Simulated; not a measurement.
**C₆H₈O₃Zr: single points with varied inputs**

How do the results and run time of C₆H₈O₃Zr respond when the settings are drawn wide?

The runs use an electronic-structure code, Gaussian basis; the settings change from run to run.

## Step 1: The relaxed structure

The structure was relaxed beforehand with PBE0-D4 in a triple-zeta def2 set. Zr takes a core potential in def2 sets; no spin-orbit term is included.

SMILES `[OH][Zr]([OH])([OH])[c]1ccccc1`, 18 atoms, charge 0, spin multiplicity 1.

Atoms are counted from 1 here; the program's logs count them from 0.

Bond lengths: O1–Zr2 1.922 Å, O1–H11 0.952 Å, Zr2–O3 1.923 Å, Zr2–O4 1.926 Å, Zr2–C5 2.235 Å, O3–H12 0.952 Å, O4–H13 0.952 Å, C5–C6 1.400 Å, C5–C10 1.400 Å, C6–C7 1.389 Å, C6–H14 1.087 Å, C7–C8 1.387 Å, C7–H15 1.085 Å, C8–C9 1.388 Å, C8–H16 1.085 Å, C9–C10 1.388 Å, C9–H17 1.085 Å, C10–H18 1.088 Å. Angles: Zr2–O1–H11 168.8°, O1–Zr2–O3 111.9°, O1–Zr2–O4 113.2°, O1–Zr2–C5 106.3°, O3–Zr2–O4 113.5°, O3–Zr2–C5 106.0°, O4–Zr2–C5 105.2°, Zr2–O3–H12 167.3°, Zr2–O4–H13 161.8°, Zr2–C5–C6 122.3°, Zr2–C5–C10 120.7°, C6–C5–C10 117.0°, C5–C6–C7 121.7°, C5–C6–H14 119.8°, C7–C6–H14 118.5°, C6–C7–C8 119.9°, C6–C7–H15 120.1°, C8–C7–H15 120.0° and more.

## Step 2: wPBEh/def2-mTZVP

This run has unrestricted orbitals.

in.yaml reads:

```yaml
crystal:
  periodic: [false, false, false]
  atoms:
    - {symbol: O, position_ang: [1.126403, -2.602679, -1.553576]}
    - {symbol: Zr, position_ang: [1.062920, -1.828406, 0.204348]}
    - {symbol: O, position_ang: [0.030171, -2.899417, 1.421983]}
    - {symbol: O, position_ang: [2.800354, -1.349582, 0.884103]}
    - {symbol: C, position_ang: [-0.040822, 0.104592, -0.001929]}
    - {symbol: C, position_ang: [0.565007, 1.341823, 0.247572]}
    - {symbol: C, position_ang: [-0.131365, 2.535262, 0.109653]}
    - {symbol: C, position_ang: [-1.461082, 2.519171, -0.283923]}
    - {symbol: C, position_ang: [-2.089401, 1.308092, -0.537422]}
    - {symbol: C, position_ang: [-1.384026, 0.121605, -0.396320]}
    - {symbol: H, position_ang: [1.166179, -3.148119, -2.332418]}
    - {symbol: H, position_ang: [-0.291824, -3.500885, 2.085625]}
    - {symbol: H, position_ang: [3.722026, -1.390544, 1.120104]}
    - {symbol: H, position_ang: [1.605452, 1.381020, 0.558914]}
    - {symbol: H, position_ang: [0.363205, 3.480018, 0.309934]}
    - {symbol: H, position_ang: [-2.008297, 3.449240, -0.392348]}
    - {symbol: H, position_ang: [-3.129898, 1.290504, -0.844384]}
    - {symbol: H, position_ang: [-1.904991, -0.811688, -0.599928]}
basis:
  gaussian: {orbitals: def2-mTZVP}
magnetization: {spin_polarized: true, initial_magnetization: 0}
hamiltonian: {xc: {name: wPBEh}}
output: {forces: true}
```

Started as:

```console
> dft run in.yaml --threads 4 --pin off --events-out ev --progress --plain --max-ram 46080MiB --backend cpu
```

The program printed, cut to the lines that bear on the results:

```text
Functional definition: wPBEh
  name "wPBEh"
  cite "Heyd, Scuseria & Ernzerhof, J. Chem. Phys. 118, 8207 (2003) doi:10.1063/1.1564060"
  cite "Krukau, Vydrov, Izmaylov & Scuseria, J. Chem. Phys. 125, 224106 (2006) doi:10.1063/1.2404663"
  cite "Heyd & Scuseria, J. Chem. Phys. 120, 7274 (2004) doi:10.1063/1.1668634"
  cite "Ernzerhof & Perdew, J. Chem. Phys. 109, 3313 (1998) doi:10.1063/1.476928"
  cite "Perdew, Burke & Ernzerhof, Phys. Rev. Lett. 77, 3865 (1996) doi:10.1103/PhysRevLett.77.3865"
  parent pbe
[...]
2365 factors; integrals over basis functions are off by at most 1.0e-3 eV
208 factors; integrals over basis functions are off by at most 3.7e-7 eV
[...]
mean field -13769.41085262 eV, -506.0165155920 hartree, gradient 1.8e-5 eV, S^2 0.000000; 0 other end points of the search recorded, 0 dependent functions left out
[...]
reference -13769.41093565 eV, -506.0165186432 hartree; 40, 40 occupied and 203, 203 virtual orbitals, 2365 factors
Total energy: -13769.41093565 eV, -506.0165186432 hartree
Atom 0 at     1.126403    -2.602679    -1.553576 Å, force    -0.008970     0.077372    -0.187646 eV/Å
Atom 1 at     1.062920    -1.828406     0.204348 Å, force     0.001116     0.045775     0.012441 eV/Å
Atom 2 at     0.030171    -2.899417     1.421983 Å, force    -0.214488    -0.010488     0.030033 eV/Å
Atom 3 at     2.800354    -1.349582     0.884103 Å, force     0.047906     0.226840     0.106977 eV/Å
Atom 4 at    -0.040822     0.104592    -0.001929 Å, force    -0.029891     0.047032    -0.002801 eV/Å
Atom 5 at     0.565007     1.341823     0.247572 Å, force     0.045339     0.013916     0.012180 eV/Å
Atom 6 at    -0.131365     2.535262     0.109653 Å, force     0.009368     0.027839     0.004745 eV/Å
Atom 7 at    -1.461082     2.519171    -0.283923 Å, force    -0.019265     0.031024    -0.003986 eV/Å
Atom 8 at    -2.089401     1.308092    -0.537422 Å, force    -0.025521     0.005072    -0.007936 eV/Å
Atom 9 at    -1.384026     0.121605    -0.396320 Å, force    -0.034485    -0.029935    -0.011426 eV/Å
Atom 10 at     1.166179    -3.148119    -2.332418 Å, force     0.012669    -0.195634    -0.172386 eV/Å
Atom 11 at    -0.291824    -3.500885     2.085625 Å, force    -0.022808    -0.179547     0.192615 eV/Å
Atom 12 at     3.722026    -1.390544     1.120104 Å, force     0.254955    -0.089103     0.030569 eV/Å
Atom 13 at     1.605452     1.381020     0.558914 Å, force     0.008300     0.013610     0.003443 eV/Å
Atom 14 at     0.363205     3.480018     0.309934 Å, force     0.007963     0.011137     0.002870 eV/Å
Atom 15 at    -2.008297     3.449240    -0.392348 Å, force    -0.006707     0.012382    -0.001456 eV/Å
Atom 16 at    -3.129898     1.290504    -0.844384 Å, force    -0.013446    -0.001427    -0.003922 eV/Å
Atom 17 at    -1.904991    -0.811688    -0.599928 Å, force    -0.012035    -0.005866    -0.004314 eV/Å
Dipole moment:     0.243295    -0.439634     0.048175 e Å
```

Wall time 16 s (4 threads of AMD EPYC 7R13, shared host); peak memory 1.4 GiB.

Largest force 0.272 eV/Å, dipole 2.42 D, ⟨S²⟩ 0.000.

## Step 3: wB97X/ANO-RCC-VTZP

This run has unrestricted orbitals.

in.yaml, as its differences from that of step 2:

```diff
@@ -22,5 +22,4 @@
 basis:
-  gaussian: {orbitals: def2-mTZVP}
+  gaussian: {orbitals: ANO-RCC-VTZP}
 magnetization: {spin_polarized: true, initial_magnetization: 0}
-hamiltonian: {xc: {name: wPBEh}}
-output: {forces: true}
+hamiltonian: {xc: {name: wB97X}}
```

Started as:

```console
> dft run in.yaml --threads 4 --pin off --events-out ev --progress --plain --max-ram 46080MiB --backend cuda --devices 0, --max-vram 37GiB
```

The program printed, cut to the lines that bear on the results:

```text
Functional definition: wB97X
  name "wB97X"
  cite "Chai & Head-Gordon, J. Chem. Phys. 128, 084106 (2008) doi:10.1063/1.2834918"
  cite "Becke, J. Chem. Phys. 107, 8554 (1997) doi:10.1063/1.475007"
[...]
  # The coefficients of nought are those of the uniform gas.
[...]
      + exact_x_lr(omega)
[...]
      + integral(e_c_pw_opposite_spin*poly(b97_u_opposite, 1, cos1, cos2, cos3, cos4))
3022 factors; their error is unknown
740 factors; integrals over basis functions are off by at most 9.1e-6 eV
[...]
mean field -110426.53819221 eV, -4058.1004287678 hartree, gradient 8.9e-6 eV, S^2 0.000000; 0 other end points of the search recorded, 0 dependent functions left out
reference -110426.53811529 eV, -4058.1004259410 hartree; 54, 54 occupied and 396, 396 virtual orbitals, 3022 factors
Total energy: -110426.53811529 eV, -4058.1004259410 hartree
Relativity: scalar
```

It took 29 s on 1 × H100 (card shared with other runs) with 4 threads of AMD EPYC 7R13, shared host; peak host memory 1.9 GiB.

⟨S²⟩ 0.000.

## Step 4: B97/x2c-TZVPPall

Options: multiplicity 3, finite nuclei, relativity set to none, the search for lower states set to light.

in.yaml, as its differences from that of step 3:

```diff
@@ -22,4 +22,6 @@
 basis:
-  gaussian: {orbitals: ANO-RCC-VTZP}
-magnetization: {spin_polarized: true, initial_magnetization: 0}
-hamiltonian: {xc: {name: wB97X}}
+  gaussian: {orbitals: x2c-TZVPPall, nuclear_model: gaussian}
+magnetization: {spin_polarized: true, initial_magnetization: 2}
+hamiltonian: {xc: {name: B97}, pseudopotentials: {relativity: none}}
+scf: {lower_state_search: light}
+output: {forces: true}
```

The command is unchanged.

The program printed, cut to the lines that bear on the results:

```text
Functional definition: B97
  name "B97"
  cite "Becke, J. Chem. Phys. 107, 8554 (1997) doi:10.1063/1.475007"
[...]
      + integral(e_c_pw_opposite_spin*poly(b97_u_opposite, cos0, cos1, cos2))
2615 factors; their error is unknown
[...]
mean field -107932.55789463 eV, -3966.4483433124 hartree, gradient 1.8e-6 eV, S^2 2.023662; 14 other end points of the search recorded, 0 dependent functions left out
[...]
reference -107932.55794904 eV, -3966.4483453119 hartree; 55, 53 occupied and 415, 417 virtual orbitals, 2615 factors
WARN: the results are in doubt because the basis set is contracted for relativity, which is off
Total energy: -107932.55794904 eV, -3966.4483453119 hartree
Atom 0 at     1.126403    -2.602679    -1.553576 Å, force    -0.004361    -0.367908    -0.289576 eV/Å
Atom 1 at     1.062920    -1.828406     0.204348 Å, force     0.137751     0.947828     0.124611 eV/Å
[...]
Atom 9 at    -1.384026     0.121605    -0.396320 Å, force    -4.310625     0.827538    -1.231647 eV/Å
Atom 10 at     1.166179    -3.148119    -2.332418 Å, force    -0.090147     0.285374     0.096478 eV/Å
Atom 11 at    -0.291824    -3.500885     2.085625 Å, force    -0.049137     0.271308    -0.129512 eV/Å
Atom 12 at     3.722026    -1.390544     1.120104 Å, force    -0.124996     0.132654    -0.001516 eV/Å
Atom 13 at     1.605452     1.381020     0.558914 Å, force    -0.015120    -0.027275     0.003756 eV/Å
Atom 14 at     0.363205     3.480018     0.309934 Å, force    -0.045179    -0.051863    -0.026909 eV/Å
Atom 15 at    -2.008297     3.449240    -0.392348 Å, force    -0.044793    -0.010671     0.001225 eV/Å
Atom 16 at    -3.129898     1.290504    -0.844384 Å, force     0.076815     0.057437     0.022364 eV/Å
Atom 17 at    -1.904991    -0.811688    -0.599928 Å, force    -0.064038     0.056439    -0.004791 eV/Å
Dipole moment:     0.064646    -0.115705     0.016974 e Å
In doubt: the basis set is contracted for relativity, which is off
```

Run time: 57 s. Hardware: 1 × H100 (card shared with other runs) with 4 threads of AMD EPYC 7R13, shared host; peak host memory 1.6 GiB.

Largest force 4.697 eV/Å, dipole 0.64 D, ⟨S²⟩ 2.024. The log holds a warning on this run.

## Step 5: RPA/def2-TZVPP

Set apart from the defaults: charge +1, multiplicity 2, a grid of angular degree 11, high accuracy.

in.yaml, as its differences from that of step 4:

```diff
@@ -22,6 +22,7 @@
 basis:
-  gaussian: {orbitals: x2c-TZVPPall, nuclear_model: gaussian}
-magnetization: {spin_polarized: true, initial_magnetization: 2}
-hamiltonian: {xc: {name: B97}, pseudopotentials: {relativity: none}}
-scf: {lower_state_search: light}
-output: {forces: true}
+  gaussian: {orbitals: def2-TZVPP, final_grid: {core_spheres: 5, valence_spheres: 4, degree: 11}}
+total_charge: 1
+magnetization: {spin_polarized: true, initial_magnetization: 1}
+hamiltonian: {xc: {name: HF}}
+correlation: {method: rpa}
+accuracy: high
```

Launched as before.

The program printed, cut to the lines that bear on the results:

```text
Functional definition: HF
  name "HF"
  cite "Fock, Z. Phys. 61, 126 (1930) doi:10.1007/BF01340294"
  parent pbe
[...]
7883 factors; integrals over basis functions are off by at most 1.8e-7 eV
[...]
mean field -13690.45860711 eV, -503.1150740852 hartree, gradient 2.4e-8 eV, S^2 0.867727; 16 other end points of the search recorded, 0 dependent functions left out
9 core orbitals not correlated: weight in the atoms' cores, before any rotation towards them, 1.000 or more for the frozen orbitals, at most 0.000 for the correlated occupied ones
reference -13690.45860711 eV, -503.1150740852 hartree; 31, 30 occupied and 407, 408 virtual orbitals, 7883 factors
Total energy: -13751.03544648 eV, -505.3412318716 hartree
```

Run time: 46 s. Hardware: 1 × H100 (card shared with other runs) with 4 threads of AMD EPYC 7R13, shared host; peak host memory 5.9 GiB.

⟨S²⟩ 0.868. The spin excess of 0.12 shows a contaminated determinant.

## Step 6: B97/def2-mTZVPP

This run has atoms shaken by 0.08 Å.

in.yaml reads:

```yaml
crystal:
  periodic: [false, false, false]
  atoms:
    - {symbol: O, position_ang: [1.209026, -2.697018, -1.503150]}
    - {symbol: Zr, position_ang: [1.088747, -1.777587, 0.163892]}
    - {symbol: O, position_ang: [0.100846, -2.987743, 1.375100]}
    - {symbol: O, position_ang: [2.798821, -1.368375, 0.868607]}
    - {symbol: C, position_ang: [-0.067723, -0.054631, -0.029422]}
    - {symbol: C, position_ang: [0.557070, 1.429587, 0.299476]}
    - {symbol: C, position_ang: [-0.088440, 2.407139, 0.130000]}
    - {symbol: C, position_ang: [-1.461813, 2.465460, -0.314931]}
    - {symbol: C, position_ang: [-2.088493, 1.368014, -0.576081]}
    - {symbol: C, position_ang: [-1.301767, 0.195546, -0.517786]}
    - {symbol: H, position_ang: [1.308933, -3.218569, -2.447725]}
    - {symbol: H, position_ang: [-0.177235, -3.597460, 1.963285]}
    - {symbol: H, position_ang: [3.855586, -1.355829, 1.081297]}
    - {symbol: H, position_ang: [1.642379, 1.433495, 0.490624]}
    - {symbol: H, position_ang: [0.403402, 3.534121, 0.222354]}
    - {symbol: H, position_ang: [-1.972083, 3.344794, -0.367088]}
    - {symbol: H, position_ang: [-3.161022, 1.324239, -0.907942]}
    - {symbol: H, position_ang: [-2.123595, -0.878470, -0.558170]}
basis:
  gaussian: {orbitals: def2-mTZVPP}
hamiltonian: {xc: {name: B97}}
output: {forces: true}
```

Started as:

```console
> dft run in.yaml --threads 4 --pin off --events-out ev --progress --plain --max-ram 46080MiB --backend cpu
```

The program printed, cut to the lines that bear on the results:

```text
Functional definition: B97
  name "B97"
  cite "Becke, J. Chem. Phys. 107, 8554 (1997) doi:10.1063/1.475007"
[...]
      + integral(e_c_pw_opposite_spin*poly(b97_u_opposite, cos0, cos1, cos2))
2472 factors; integrals over basis functions are off by at most 1.3e-3 eV
[...]
mean field -13774.44394506 eV, -506.2014783275 hartree, gradient 3.8e-5 eV, S^2 0.000000; 0 other end points of the search recorded, 0 dependent functions left out
[...]
reference -13774.44399966 eV, -506.2014803339 hartree; 40, 40 occupied and 219, 219 virtual orbitals, 2472 factors
Total energy: -13774.44399966 eV, -506.2014803339 hartree
Atom 0 at     1.209026    -2.697018    -1.503150 Å, force     0.481569    -2.471568    -5.097211 eV/Å
Atom 1 at     1.088747    -1.777587     0.163892 Å, force    -0.286020    -3.276849     0.937445 eV/Å
[...]
Atom 8 at    -2.088493     1.368014    -0.576081 Å, force    -2.118512    -3.141492    -1.593721 eV/Å
Atom 9 at    -1.301767     0.195546    -0.517786 Å, force    -4.548833    -5.832483     0.701095 eV/Å
Atom 10 at     1.308933    -3.218569    -2.447725 Å, force    -0.419384     2.272072     4.158125 eV/Å
Atom 11 at    -0.177235    -3.597460     1.963285 Å, force    -1.238685    -2.953297     2.836663 eV/Å
Atom 12 at     3.855586    -1.355829     1.081297 Å, force    -4.472480    -0.151471    -0.948748 eV/Å
Atom 13 at     1.642379     1.433495     0.490624 Å, force    -0.537054     0.043882     0.303459 eV/Å
Atom 14 at     0.403402     3.534121     0.222354 Å, force    -1.069048    -2.837350     0.024611 eV/Å
Atom 15 at    -1.972083     3.344794    -0.367088 Å, force    -1.035587     2.759932    -0.071419 eV/Å
Atom 16 at    -3.161022     1.324239    -0.907942 Å, force     1.183027    -0.006521     0.388725 eV/Å
Atom 17 at    -2.123595    -0.878470    -0.558170 Å, force     2.609387     2.887837    -0.456586 eV/Å
Dipole moment:     0.320464    -0.073209    -0.128965 e Å
```

Wall time 16 s (4 threads of AMD EPYC 7R13, shared host); peak memory 1.2 GiB.

Largest force 16.789 eV/Å, dipole 1.70 D.

## Step 7: SPW92/def2-mTZVP

Options: coordinates scaled by 0.96, density fitting with def2-universal-jkfit, relativity set to none, high accuracy.

in.yaml reads:

```yaml
crystal:
  periodic: [false, false, false]
  atoms:
    - {symbol: O, position_ang: [1.081346, -2.498571, -1.491433]}
    - {symbol: Zr, position_ang: [1.020404, -1.755270, 0.196174]}
    - {symbol: O, position_ang: [0.028964, -2.783440, 1.365104]}
    - {symbol: O, position_ang: [2.688340, -1.295599, 0.848739]}
    - {symbol: C, position_ang: [-0.039189, 0.100409, -0.001852]}
    - {symbol: C, position_ang: [0.542406, 1.288151, 0.237669]}
    - {symbol: C, position_ang: [-0.126111, 2.433852, 0.105267]}
    - {symbol: C, position_ang: [-1.402639, 2.418404, -0.272566]}
    - {symbol: C, position_ang: [-2.005825, 1.255769, -0.515925]}
    - {symbol: C, position_ang: [-1.328665, 0.116741, -0.380467]}
    - {symbol: H, position_ang: [1.119532, -3.022194, -2.239121]}
    - {symbol: H, position_ang: [-0.280151, -3.360850, 2.002200]}
    - {symbol: H, position_ang: [3.573145, -1.334922, 1.075300]}
    - {symbol: H, position_ang: [1.541234, 1.325779, 0.536558]}
    - {symbol: H, position_ang: [0.348677, 3.340818, 0.297537]}
    - {symbol: H, position_ang: [-1.927965, 3.311270, -0.376654]}
    - {symbol: H, position_ang: [-3.004703, 1.238884, -0.810609]}
    - {symbol: H, position_ang: [-1.828791, -0.779220, -0.575931]}
basis:
  gaussian: {orbitals: def2-mTZVP, fitting: {mean_field: def2-universal-jkfit}}
hamiltonian: {xc: {name: SPW92}, pseudopotentials: {relativity: none}}
accuracy: high
```

Same command.

The program printed:

```text
Functional definition: SPW92
  name "SPW92"
  cite "Dirac, Proc. Camb. Phil. Soc. 26, 376 (1930) doi:10.1017/S0305004100016108"
  cite "Slater, Phys. Rev. 81, 385 (1951) doi:10.1103/PhysRev.81.385"
  cite "Perdew & Wang, Phys. Rev. B 45, 13244 (1992) doi:10.1103/PhysRevB.45.13244"
  exchange = slater_x
  correlation = pw_c
1080 factors; integrals over basis functions are off by at most 9.2e-1 eV
mean field evaluation 1: about -13635.8248 eV, gradient 1.5e2 eV
mean field evaluation 2: about -13418.7911 eV, gradient 3.3e2 eV
mean field evaluation 4: about -13674.7357 eV, gradient 2.7e1 eV
mean field evaluation 8: about -13676.4766 eV, gradient 5.1e-1 eV
mean field evaluation 16: about -13676.4740 eV, gradient 6.0e-4 eV
mean field -13676.47395008 eV, -502.6011474183 hartree, gradient 5.7e-8 eV, S^2 0.000000; 0 other end points of the search recorded, 0 dependent functions left out
reference -13676.47395861 eV, -502.6011477319 hartree; 40, 40 occupied and 203, 203 virtual orbitals, 1080 factors
Total energy: -13676.47395861 eV, -502.6011477319 hartree
```

It took 4.8 s on 4 threads of AMD EPYC 7R13, shared host; peak memory 0.6 GiB.

## Step 8: SVWN5/def2-TZVP

Options: atoms shaken by 0.03 Å.

in.yaml reads:

```yaml
crystal:
  periodic: [false, false, false]
  atoms:
    - {symbol: O, position_ang: [1.100890, -2.620688, -1.574647]}
    - {symbol: Zr, position_ang: [1.064581, -1.786154, 0.190026]}
    - {symbol: O, position_ang: [0.051862, -2.879760, 1.419273]}
    - {symbol: O, position_ang: [2.810009, -1.357457, 0.874300]}
    - {symbol: C, position_ang: [-0.058669, 0.118766, 0.007362]}
    - {symbol: C, position_ang: [0.559915, 1.323515, 0.266553]}
    - {symbol: C, position_ang: [-0.100723, 2.543357, 0.089001]}
    - {symbol: C, position_ang: [-1.502328, 2.514925, -0.321743]}
    - {symbol: C, position_ang: [-2.063765, 1.296665, -0.593135]}
    - {symbol: C, position_ang: [-1.376755, 0.112150, -0.378462]}
    - {symbol: H, position_ang: [1.141659, -3.145423, -2.370000]}
    - {symbol: H, position_ang: [-0.296716, -3.455043, 2.118904]}
    - {symbol: H, position_ang: [3.733197, -1.448295, 1.163571]}
    - {symbol: H, position_ang: [1.667315, 1.388990, 0.529163]}
    - {symbol: H, position_ang: [0.298801, 3.447660, 0.319084]}
    - {symbol: H, position_ang: [-1.994894, 3.467706, -0.396919]}
    - {symbol: H, position_ang: [-3.169369, 1.252464, -0.784872]}
    - {symbol: H, position_ang: [-1.856641, -0.806492, -0.599142]}
basis:
  gaussian: {orbitals: def2-TZVP}
hamiltonian: {xc: {name: SVWN5}}
output: {forces: true}
```

Started as:

```console
> dft run in.yaml --threads 4 --pin off --events-out ev --progress --plain --max-ram 46080MiB --backend cuda --devices 0, --max-vram 37GiB
```

The program printed, cut to the lines that bear on the results:

```text
Functional definition: SVWN5
  name "SVWN5"
  cite "Dirac, Proc. Camb. Phil. Soc. 26, 376 (1930) doi:10.1017/S0305004100016108"
  cite "Slater, Phys. Rev. 81, 385 (1951) doi:10.1103/PhysRev.81.385"
  cite "Vosko, Wilk & Nusair, Can. J. Phys. 58, 1200 (1980) doi:10.1139/p80-159"
[...]
2206 factors; their error is unknown
[...]
mean field -13679.45522223 eV, -502.7107071494 hartree, gradient 3.3e-5 eV, S^2 0.000000; 0 other end points of the search recorded, 0 dependent functions left out
[...]
reference -13679.45530697 eV, -502.7107102632 hartree; 40, 40 occupied and 327, 327 virtual orbitals, 2206 factors
Total energy: -13679.45530697 eV, -502.7107102632 hartree
Atom 0 at     1.100890    -2.620688    -1.574647 Å, force    -0.068899     0.807509     1.191284 eV/Å
Atom 1 at     1.064581    -1.786154     0.190026 Å, force    -0.062662    -1.004566    -0.344445 eV/Å
[...]
Atom 8 at    -2.063765     1.296665    -0.593135 Å, force    -1.852083    -0.086395     0.477972 eV/Å
Atom 9 at    -1.376755     0.112150    -0.378462 Å, force     0.234666     1.178857    -0.382203 eV/Å
Atom 10 at     1.141659    -3.145423    -2.370000 Å, force     0.035536    -0.322810    -0.443069 eV/Å
Atom 11 at    -0.296716    -3.455043     2.118904 Å, force     0.132571     0.168975    -0.233178 eV/Å
Atom 12 at     3.733197    -1.448295     1.163571 Å, force    -0.306987     0.025868    -0.098919 eV/Å
Atom 13 at     1.667315     1.388990     0.529163 Å, force    -1.144746    -0.267462    -0.075344 eV/Å
Atom 14 at     0.298801     3.447660     0.319084 Å, force     1.570505     2.818758     0.651464 eV/Å
Atom 15 at    -1.994894     3.467706    -0.396919 Å, force    -0.583549     0.389943    -0.162820 eV/Å
Atom 16 at    -3.169369     1.252464    -0.784872 Å, force     0.793834    -0.004249    -0.224206 eV/Å
Atom 17 at    -1.856641    -0.806492    -0.599142 Å, force    -0.754969    -1.163398    -0.179065 eV/Å
Dipole moment:     0.243737    -0.380667     0.106894 e Å
```

Wall time 3.8 s (1 × H100 (card shared with other runs) with 4 threads of AMD EPYC 7R13, shared host); peak host memory 0.92 GiB.

Largest force 5.206 eV/Å, dipole 2.23 D.

(Part 1 of 2 ends here.)
